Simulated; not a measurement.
# The cluster LaH3O3: one molecule under many settings

How do the results and run time of the cluster LaH3O3 respond when the settings are drawn wide?

Computed with an electronic-structure code, Gaussian basis. Level: the settings change from run to run.

### Step 1. The relaxed structure

The structure was relaxed beforehand with r2SCAN-D4/def2-SVP. La takes a core potential in def2 sets; no spin-orbit term is included.

7 atoms, charge 0, spin multiplicity 1.

Atoms are counted from 1 here; the program's logs count them from 0.

Bond lengths: La1–O2 2.295 Å, La1–O3 2.508 Å, La1–O4 2.164 Å, La1–H5 2.174 Å, O2–O3 1.483 Å, O3–H7 0.970 Å, O4–H6 0.961 Å. Angles: O2–La1–O3 35.6°, O2–La1–O4 113.6°, O2–La1–H5 111.8°, O3–La1–O4 128.4°, O3–La1–H5 119.1°, O4–La1–H5 110.9°, La1–O2–O3 80.0°, La1–O3–O2 64.3°, La1–O3–H7 129.9°, O2–O3–H7 101.4°, La1–O4–H6 169.9°.

### Step 2. BLYP/def2-mTZVP

Set apart from the defaults: atoms shaken by 0.08 Å, D3(BJ) with three-body dispersion, the search for lower states set to off.

Contents of in.yaml:

```yaml
crystal:
  periodic: [false, false, false]
  atoms:
    - {symbol: La, position_ang: [-0.105331, 0.272603, 0.788883]}
    - {symbol: O, position_ang: [1.360674, 0.242056, -0.915265]}
    - {symbol: O, position_ang: [2.041282, -0.789065, -0.012552]}
    - {symbol: O, position_ang: [-2.216738, -0.095558, -0.245752]}
    - {symbol: H, position_ang: [-0.247409, 2.326634, 1.803335]}
    - {symbol: H, position_ang: [-2.859273, -0.287781, -0.330330]}
    - {symbol: H, position_ang: [2.055362, -1.578247, -0.496612]}
basis:
  gaussian: {orbitals: def2-mTZVP}
hamiltonian: {xc: {name: BLYP}, dispersion: d3bjatm}
scf: {lower_state_search: off}
output: {forces: true}
```

Launch:

```bash
dft run in.yaml --threads 4 --pin off --events-out ev --progress --plain --max-ram 3916MiB
```

The log of the run, cut to the lines that bear on the results:

```text
Functional definition: BLYP
  name "BLYP"
  cite "Becke, Phys. Rev. A 38, 3098 (1988) doi:10.1103/PhysRevA.38.3098"
  cite "Lee, Yang & Parr, Phys. Rev. B 37, 785 (1988) doi:10.1103/PhysRevB.37.785"
[...]
893 factors; their error is unknown
[...]
mean field -7045.11517367 eV, -258.9032072817 hartree, gradient 1.1e-6 eV, S^2 0.000000; 0 other end points of the search recorded, 0 dependent functions left out
[...]
reference -7045.11556288 eV, -258.9032215851 hartree; 19, 19 occupied and 95, 95 virtual orbitals, 893 factors
Total energy: -7045.34613172 eV, -258.9116948336 hartree
Atom 0 at    -0.105331     0.272603     0.788883 Å, force    -2.643996     0.407084    -0.049050 eV/Å
Atom 1 at     1.360674     0.242056    -0.915265 Å, force     0.735303    -0.438821    -0.589119 eV/Å
Atom 2 at     2.041282    -0.789065    -0.012552 Å, force     0.196612     2.827145     2.025314 eV/Å
Atom 3 at    -2.216738    -0.095558    -0.245752 Å, force    44.827748    13.060209     6.610181 eV/Å
Atom 4 at    -0.247409     2.326634     1.803335 Å, force     0.191761    -0.551278    -0.233115 eV/Å
Atom 5 at    -2.859273    -0.287781    -0.330330 Å, force   -43.161701   -12.870803    -5.720431 eV/Å
Atom 6 at     2.055362    -1.578247    -0.496612 Å, force    -0.145728    -2.433535    -2.043779 eV/Å
Dipole moment:     0.332589    -1.172403     0.492615 e Å
Checks for a lower state left out: stability, starts, cluster_reference, orbital_swaps, neighbouring_geometries, increment
```

Wall time 0.9 s (4 threads of Arm Neoverse V2, shared host).

Largest force 47.157 eV/Å, dipole 6.31 D.

### Step 3. BCCD(T)/def2-SVP

Options: atoms shaken by 0.15 Å.

Contents of in.yaml:

```yaml
crystal:
  periodic: [false, false, false]
  atoms:
    - {symbol: La, position_ang: [0.050745, 0.455582, 0.528037]}
    - {symbol: O, position_ang: [1.798239, 0.069313, -1.090501]}
    - {symbol: O, position_ang: [1.966247, -0.822791, 0.463566]}
    - {symbol: O, position_ang: [-1.978877, -0.131393, -0.014191]}
    - {symbol: H, position_ang: [-0.180833, 2.278477, 1.694111]}
    - {symbol: H, position_ang: [-2.886482, -0.329589, -0.699940]}
    - {symbol: H, position_ang: [1.828773, -1.507870, -0.605603]}
basis:
  gaussian: {orbitals: def2-SVP}
hamiltonian: {xc: {name: HF}}
correlation: {method: bccd_t}
scf: {omitted_lower_state_checks: [starts]}
```

The command is unchanged.

The log of the run, cut to the lines that bear on the results:

```text
Functional definition: HF
  name "HF"
  cite "Fock, Z. Phys. 61, 126 (1930) doi:10.1007/BF01340294"
  parent pbe
[...]
850 factors; integrals over basis functions are off by at most 1.3e-3 eV
[...]
mean field -6997.27070126 eV, -257.1449553509 hartree, gradient 2.0e-6 eV, S^2 0.000000; 0 other end points of the search recorded, 0 dependent functions left out; unrestricted orbitals would lower it
3 core orbitals not correlated: weight in the atoms' cores, before any rotation towards them, 1.000 or more for the frozen orbitals, at most 0.000 for the correlated occupied ones
reference -6997.27070126 eV, -257.1449553509 hartree; 16, 16 occupied and 70, 70 virtual orbitals, 850 factors
second order -21.20003778 eV of doubles, -0.00000000 eV of singles
cycle   1  -20.46362392 eV  change    7.4e-1 eV  update   2.0e-1
[...]
cycle  16  -21.63907233 eV  change   -3.1e-5 eV  update   3.6e-5
perturbative correction -0.95883703 eV, -0.0352366108 hartree
Total energy: -7019.86861061 eV, -257.9754132022 hartree
Checks for a lower state left out: starts
```

Wall time 4.1 s (4 threads of Arm Neoverse V2, shared host).

### Step 4. r2SCAN50/def2-mTZVPP

This run has charge +1, multiplicity 2, atoms shaken by 0.15 Å, a point charge of 1.00 e beside it, D3(BJ) dispersion.

Contents of in.yaml:

```yaml
crystal:
  periodic: [false, false, false]
  atoms:
    - {symbol: La, position_ang: [-0.317409, 0.510935, 0.591501]}
    - {symbol: O, position_ang: [1.658855, -0.101458, -0.941584]}
    - {symbol: O, position_ang: [2.069981, -0.840480, -0.145730]}
    - {symbol: O, position_ang: [-1.940818, 0.408085, -0.076034]}
    - {symbol: H, position_ang: [0.143480, 2.192633, 1.651989]}
    - {symbol: H, position_ang: [-2.822238, -0.646254, -0.659114]}
    - {symbol: H, position_ang: [2.184423, -1.417349, -0.498700]}
basis:
  gaussian: {orbitals: def2-mTZVPP, point_charges: [{charge: 1.00, position_ang: [6.416, 0.696, 0.056]}]}
total_charge: 1
magnetization: {spin_polarized: true, initial_magnetization: 1}
hamiltonian: {xc: {name: r2SCAN50}, dispersion: d3bj}
scf: {omitted_lower_state_checks: [starts]}
```

Same command.

The log of the run, cut to the lines that bear on the results:

```text
Warning: the engine holds no damping parameters fitted to this dispersion correction and functional, so the run takes those fitted to r2scan50 beside the three-body term, which d3bj leaves out (hamiltonian.dispersion, under Limitations)
Functional definition: r2SCAN50
  name "r2SCAN50"
  cite "Bursch, Neugebauer, Ehlert & Grimme, J. Chem. Phys. 156, 134105 (2022) doi:10.1063/5.0086040"
  cite "Furness, Kaplan, Ning, Perdew & Sun, J. Phys. Chem. Lett. 11, 8208 (2020) doi:10.1021/acs.jpclett.0c02405"
  cite "Furness, Kaplan, Ning, Perdew & Sun, J. Phys. Chem. Lett. 11, 9248 (2020) doi:10.1021/acs.jpclett.0c03077"
  parent r2scan
[...]
1125 factors; their error is unknown
[...]
mean field -7024.52455902 eV, -258.1465161503 hartree, gradient 5.4e-5 eV, S^2 0.757447; 0 other end points of the search recorded, 0 dependent functions left out
reference -7024.52457516 eV, -258.1465167434 hartree; 19, 18 occupied and 101, 102 virtual orbitals, 1125 factors
Total energy: -7024.56742560 eV, -258.1480914679 hartree
Checks for a lower state left out: starts
```

It took 9 s on 4 threads of Arm Neoverse V2, shared host.

⟨S²⟩ 0.757.

### Step 5. B97M-V/def2-SVP

Options: charge -1, multiplicity 2, density fitting with def2-universal-jkfit.

Contents of in.yaml:

```yaml
crystal:
  periodic: [false, false, false]
  atoms:
    - {symbol: La, position_ang: [-0.185511, 0.321187, 0.622450]}
    - {symbol: O, position_ang: [1.405413, 0.193390, -1.026750]}
    - {symbol: O, position_ang: [1.974687, -0.762816, -0.046612]}
    - {symbol: O, position_ang: [-2.186448, -0.130394, -0.065962]}
    - {symbol: H, position_ang: [-0.133825, 2.236519, 1.649579]}
    - {symbol: H, position_ang: [-3.008436, -0.318632, -0.526283]}
    - {symbol: H, position_ang: [2.134121, -1.539263, -0.606432]}
basis:
  gaussian: {orbitals: def2-SVP, fitting: {mean_field: def2-universal-jkfit}}
total_charge: -1
magnetization: {spin_polarized: true, initial_magnetization: 1}
hamiltonian: {xc: {name: B97M-V}}
```

Launched as before.

The log of the run, cut to the lines that bear on the results:

```text
Functional definition: B97M-V
  name "B97M-V"
  cite "Mardirossian & Head-Gordon, J. Chem. Phys. 142, 074111 (2015) doi:10.1063/1.4907719"
  cite "Becke, J. Chem. Phys. 107, 8554 (1997) doi:10.1063/1.475007"
  cite "Vydrov & Van Voorhis, J. Chem. Phys. 133, 244103 (2010) doi:10.1063/1.3521275"
  # Of w^i u^j: cxij and so on, Table III.
[...]
  gx(w, u) = cx00 + cx01*u + cx02*u^2 + (cx10 + cx11*u)*w
  gss(w, u) = css00 + css02*u^2 + css10*w + (css32*w^3 + css42*w^4)*u^2
  gos(w, u) = cos00 + cos01*u + cos03*u^3 + cos10*w + cos32*w^3*u^2
[...]
      + integral(e_c_pw_mod_opposite_spin*gos(b97_w_opposite, b97_u_opposite)) + vv10(b, c)
512 factors; integrals over basis functions are off by at most 3.8e-1 eV
[...]
mean field -7042.81188011 eV, -258.8185628046 hartree, gradient 2.4e-5 eV, S^2 0.751546; 2 other end points of the search recorded, 0 dependent functions left out
reference -7042.81196775 eV, -258.8185660255 hartree; 20, 19 occupied and 69, 70 virtual orbitals, 512 factors
Total energy: -7042.81196775 eV, -258.8185660255 hartree
```

Run time: 7 s. Hardware: 4 threads of Arm Neoverse V2, shared host.

⟨S²⟩ 0.752.

### Step 6. The runs in one table

| level | charge | multiplicity | geometry | functions | energy (eV) | time |
| --- | --- | --- | --- | --- | --- | --- |
| BLYP/def2-mTZVP | 0 | 1 | shaken | 114 | -7045.346 | 0.9 s |
| BCCD(T)/def2-SVP | 0 | 1 | shaken | 89 | -7019.869 | 4.1 s |
| r2SCAN50/def2-mTZVPP | 1 | 2 | shaken, point charge | 120 | -7024.567 | 9 s |
| B97M-V/def2-SVP | -1 | 2 | relaxed | 89 | -7042.812 | 7 s |

### Step 7. What came out

```
quantity                      value
    runs                          4
quickest     BLYP/def2-mTZVP, 0.9 s
 slowest  r2SCAN50/def2-mTZVPP, 9 s
```

What this shows: The runs differ in state or geometry as well as level, so their energies can't be set against each other. r2SCAN50/def2-mTZVPP took 10 times as long as BLYP/def2-mTZVP. The jobs differ in tasks and options as well as level.
